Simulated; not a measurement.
**In: response to strain**

Aim: deform In (equal xx and yy strain of -1 %) and compute stress, forces and field gradients with LAPW, PAW and all-electron datasets made for the crystal.

Method: DFT LDA, scalar-relativistic.

**1. The structure to begin with**

Symmetry: I4/mmm, No. 139, tetragonal system. The conventional cell has a = 3.252 Å, b = 3.252 Å, c = 4.948 Å, α = 90.00°, β = 90.00°, γ = 90.00°. In (site symmetry 4/mmm) is surrounded by 12 In at 3.25 to 3.38 Å.

Structure file:

```cif
data_structure
_symmetry_space_group_name_H-M 'I4/mmm'
_symmetry_Int_Tables_number 139
_cell_length_a 3.2523
_cell_length_b 3.2523
_cell_length_c 4.9479
_cell_angle_alpha 90.000
_cell_angle_beta 90.000
_cell_angle_gamma 90.000
_cell_volume 52.34
loop_
_atom_site_label
_atom_site_type_symbol
_atom_site_symmetry_multiplicity
_atom_site_Wyckoff_symbol
_atom_site_fract_x
_atom_site_fract_y
_atom_site_fract_z
_atom_site_occupancy
In1 In 2 a 0.00000 0.00000 0.00000 1
```

The file gives the conventional cell by its symmetry; the runs use the cell typed in the input.

**2. The deformed structure**

Space group I4/mmm before, I4/mmm after.

**3. Full-potential LAPW**

input.yaml reads:

```yaml
crystal:
  lattice:
    - [-1.6098885, 1.6098885, 2.47395]
    - [1.6098885, -1.6098885, 2.47395]
    - [1.6098885, 1.6098885, -2.47395]
  atoms:
    - { symbol: In, position: [0.0, 0.0, 0.0] }
kpoints:
  mp_grid: { grid: [14, 14, 14] }
  band_path:
    path:
      - [0.0, 0.0, 0.0]
      - [0.0, 0.0, 0.5]
      - [0.25, 0.25, 0.25]
      - [0.0, 0.5, 0.0]
      - [0.0, 0.0, 0.0]
      - [0.5, 0.5, -0.5]
      - [0.3558643582, 0.6441356418, -0.3558643582]
      - [-0.3558643582, 0.3558643582, 0.3558643582]
      - [0.0, 0.0, 0.0]
    npoints: 5
scf:
  occupations: { method: fermi_dirac, width: 0.05 }
hamiltonian:
  xc: lda
  pseudopotentials: { kind: all_electron, lapw: { basis_error: 0.0005 } }
output:
  forces: true
  stress: true
  eigenvalues: true
```

Command:

```bash
$ dft run input.yaml --threads 1 --pin off --max-ram 3072MiB --backend cpu --events-out ev --progress --plain --runs-dir out
```

Standard output (excerpt; [...] marks lines left out):

```text
LAPW: plane waves up to 7.217 Å⁻¹, error target 5.0e-4 eV per atom; small_component_spin mean_spin; In in spheres of 1.610 Å, 21 of its electrons in bands, Dirac shells []
[...]
Pseudopotentials: kind: all_electron
Pseudopotential: In, LAPW, valence charge 21, Koelling and Harmon's equation, gaussian nucleus
Functional definition: SPW92
[...]
Crystal: 1 atoms, lattice volume = 25.647 Å³
Basis set: ecut = 198.4622712694912 eV, 169 PW (Γ), FFT grids on a1+a3, a2+a3, a3, exchange–correlation at level 2
Bands: 15, of which v1, the nominal top of the filled ones, is band 11 counted from 1 (10 counted from 0)
Symmetry: 16 space group operations
Space group: I4/mmm (ITA 139), of the structure as read, at distance tolerance 2.9e-5 Å
k-points: 244 of 2744
[...]
SCF iter   1: F=—  HF=-159905.489735 eV  |F-HF|=—  |Δ(HF+E_count)|=         —  Δρ=6.21e-3  dr2=6.94e-3  ethr=3.28e-5  ⟨swp⟩=3.6  Hψ=26524  notcnv=0
[...]
SCF iter   7: F=-159905.453559 eV  HF=-159905.453559 eV  |F-HF|=3.81e-9  |Δ(HF+E_count)|=   1.75e-8  Δρ=1.37e-5  dr2=7.03e-8  ethr=3.78e-9  ⟨swp⟩=2.0  Hψ=10398  notcnv=0
[...]
NSCF: frozen V_eff on 41 k-points
SCF converged after 7 iterations
Free energy (F): -159905.453559 eV
[...]
E sigma→0 (E₀):  -159905.451988 eV
Entropy (-TS):   -0.003143 eV (-3.143 meV/atom)
Fermi energy:    13.541856 eV
[...]
--- Forces (eV/Å), atoms counted from 1 ---
  atom   1  In     0.00000000     0.00000000    -0.00000000
[...]
--- Stress (GPa, compression-positive) ---
       -1.983553      -0.000000      -0.000000
       -0.000000      -1.983553       0.000000
       -0.000000       0.000000      -1.766438
  P = ⅓ Tr σ = -1.9112 GPa (-19.112 kbar)
--- Band table (eV; the first three rows and the last of 244) ---
  k-point 0: bands = ["-101.5443", "-60.1390", "-60.1286", "-60.1286", "-1.1156", "-0.9863", "-0.9863", "-0.9120", "-0.7855", "3.8066", "24.1148", "24.1148", "24.2963", "25.2665", "27.7147"]
[...]
```

It took 18 s on 1 thread of Arm Neoverse V2, shared host; peak memory 0.38 GiB.

In short: pressure -1.91 GPa; no gap.

**4. PAW with frozen cores**

input.yaml reads:

```yaml
crystal:
  lattice:
    - [-1.6098885, 1.6098885, 2.47395]
    - [1.6098885, -1.6098885, 2.47395]
    - [1.6098885, 1.6098885, -2.47395]
  atoms:
    - { symbol: In, position: [0.0, 0.0, 0.0] }
kpoints:
  mp_grid: { grid: [14, 14, 14] }
scf:
  occupations: { method: fermi_dirac, width: 0.05 }
hamiltonian:
  xc: lda
  pseudopotentials: { kind: paw }
output:
  forces: true
  stress: true
  eigenvalues: true
  efg: { contact_densities: true }
```

Command:

```bash
$ dft run input.yaml --threads 1 --pin off --max-ram 3072MiB --backend cpu --events-out ev --progress --plain --runs-dir out
```

Standard output (excerpt; [...] marks lines left out):

```text
In: output.efg is read without spin–orbit coupling, which moves field gradients at and beside such atoms by some per cent and up to a factor of two; PAW files take it under magnetization.noncollinear and magnetization.spin_orbit
[...]
Pseudopotentials: kind: paw
Pseudopotential: In, paw, valence charge 13, recommended cutoff 420 eV (normal)
[... 1 set-up line as earlier in the session ...]
[...]
Crystal: 1 atoms, lattice volume = 25.647 Å³
Basis set: ecut = 420 eV, 517 PW (Γ)
Bands: 11, of which v1, the nominal top of the filled ones, is band 7 counted from 1 (6 counted from 0)
[... 2 set-up lines as earlier in the session ...]
k-points: 244 of 2744
[...]
SCF iter   1: F=—  HF=-5457.164612 eV  |F-HF|=—  |Δ(HF+E_count)|=         —  Δρ=7.27e-3  dr2=7.71e-3  ethr=1.77e-3  ⟨swp⟩=5.4  Hψ=16236  notcnv=0
[...]
SCF converged after 6 iterations
Free energy (F): -5457.160600 eV
[...]
E sigma→0 (E₀):  -5457.159029 eV
Entropy (-TS):   -0.003142 eV (-3.142 meV/atom)
Fermi energy:    10.187777 eV
[...]
--- Forces (eV/Å), atoms counted from 1 ---
  atom   1  In    -0.00000000     0.00000000     0.00000000
[...]
--- Stress (GPa, compression-positive) ---
       -1.995249      -0.000000      -0.000000
       -0.000000      -1.995249       0.000000
       -0.000000      -0.000000      -1.778715
  P = ⅓ Tr σ = -1.9231 GPa (-19.231 kbar)
--- PAW observables at the nuclei: V_zz in 10²¹ V/m², potentials from the cell's mean, atoms counted from 1 ---
  atom   1  In V_zz =    +2.710122   η = 0.0000   by run symmetry: allowed
            electrostatic potential = -7940.315194 V   contact ρ = 1128538.183414 e/Å³
--- Band table (eV; the first three rows and the last of 244) ---
  k-point 0: bands = ["-4.4762", "-4.3479", "-4.3479", "-4.2739", "-4.1467", "0.4534", "20.7616", "20.7616", "20.9423", "21.9190", "24.3593"]
[...]
```

It took 4.5 s on 1 thread of Arm Neoverse V2, shared host; peak memory 0.36 GiB.

Result: pressure -1.92 GPa; no gap; Vzz In 2.71 (η = 0.00) (10²¹ V/m²).

**5. All-electron PAW on datasets made for the crystal**

Edit input.yaml of step 4 so:

```diff
@@ -13,3 +13,3 @@
   xc: lda
-  pseudopotentials: { kind: paw }
+  pseudopotentials: { kind: all_electron, datasets: crystal }
 output:
```

Command:

```bash
$ dft run input.yaml --threads 1 --pin off --max-ram 3072MiB --backend cpu --events-out ev --progress --plain --runs-dir out
```

Standard output (excerpt; [...] marks lines left out):

```text
[...]
In: output.efg is read without spin–orbit coupling, which moves field gradients at and beside such atoms by some per cent and up to a factor of two; PAW files take it under magnetization.noncollinear and magnetization.spin_orbit
[...]
[... 1 set-up line as earlier in the session ...]
Pseudopotential: In, paw, valence charge 13, recommended cutoff 260 eV (normal), Koelling and Harmon's equation, gaussian nucleus
[... 1 set-up line as earlier in the session ...]
[...]
Crystal: 1 atoms, lattice volume = 25.647 Å³
Basis set: ecut = 260 eV, 263 PW (Γ)
Bands: 11, of which v1, the nominal top of the filled ones, is band 7 counted from 1 (6 counted from 0)
[... 2 set-up lines as earlier in the session ...]
k-points: 244 of 2744
[...]
In the spheres:  the bands' charges fall short by 2.5e-6 e at most (sound up to 1e-3)
Fermi energy:    13.541806 eV
[...]
  The terms above E_closure are by the made datasets' own strengths, without shells solved beside the bands.
--- Forces (eV/Å), atoms counted from 1 ---
  atom   1  In     0.00000000    -0.00000000     0.00000000
[...]
--- Stress (GPa, compression-positive) ---
       -1.984071      -0.000000      -0.000000
       -0.000000      -1.984071       0.000000
       -0.000000       0.000000      -1.767110
  P = ⅓ Tr σ = -1.9118 GPa (-19.118 kbar)
--- PAW observables at the nuclei: V_zz in 10²¹ V/m², potentials from the cell's mean, atoms counted from 1 ---
  atom   1  In V_zz =    +2.715684   η = 0.0000   by run symmetry: allowed
            electrostatic potential = -7936.345460 V   contact ρ = 1128452.812424 e/Å³
--- Band table (eV; the first three rows and the last of 244) ---
  k-point 0: bands = ["-1.1160", "-0.9864", "-0.9864", "-0.9119", "-0.7858", "3.8065", "24.1147", "24.1147", "24.2964"]
[...]
```

It took 26 s on 1 thread of Arm Neoverse V2, shared host; peak memory 0.4 GiB.

This run gives: pressure -1.91 GPa; no gap; Vzz In 2.72 (η = 0.00) (10²¹ V/m²).

**6. Side by side**

Stress (GPa, compression positive):

```tsv
method	xx	yy	zz	yz	xz	xy
LAPW	-1.98	-1.98	-1.77	0.00	0.00	0.00
PAW	-2.00	-2.00	-1.78	0.00	0.00	0.00
crystal datasets	-1.98	-1.98	-1.77	0.00	0.00	0.00
```

| method | pressure (GPa) | Vzz In (10²¹ V/m²) | SCF cycles, all passes |
| --- | --- | --- | --- |
| LAPW | -1.91 | – | 7 |
| PAW | -1.92 | 2.71 | 6 |
| crystal datasets | -1.91 | 2.72 | 7 |

**7. Results**

```
                                 quantity                                              value
                                 pressure  LAPW -1.91, PAW -1.92, crystal datasets -1.91 GPa
largest shear or deviatoric stress (LAPW)                                           0.14 GPa
```

In words: The largest part of the stress beyond the pressure is 0.14 GPa in size, in the zz component. No run of the undeformed cell stands beside it, so the pressure holds what the given cell had before the change. PAW: stress within 0.01 GPa of LAPW. Crystal datasets: stress within 0.01 GPa of LAPW.
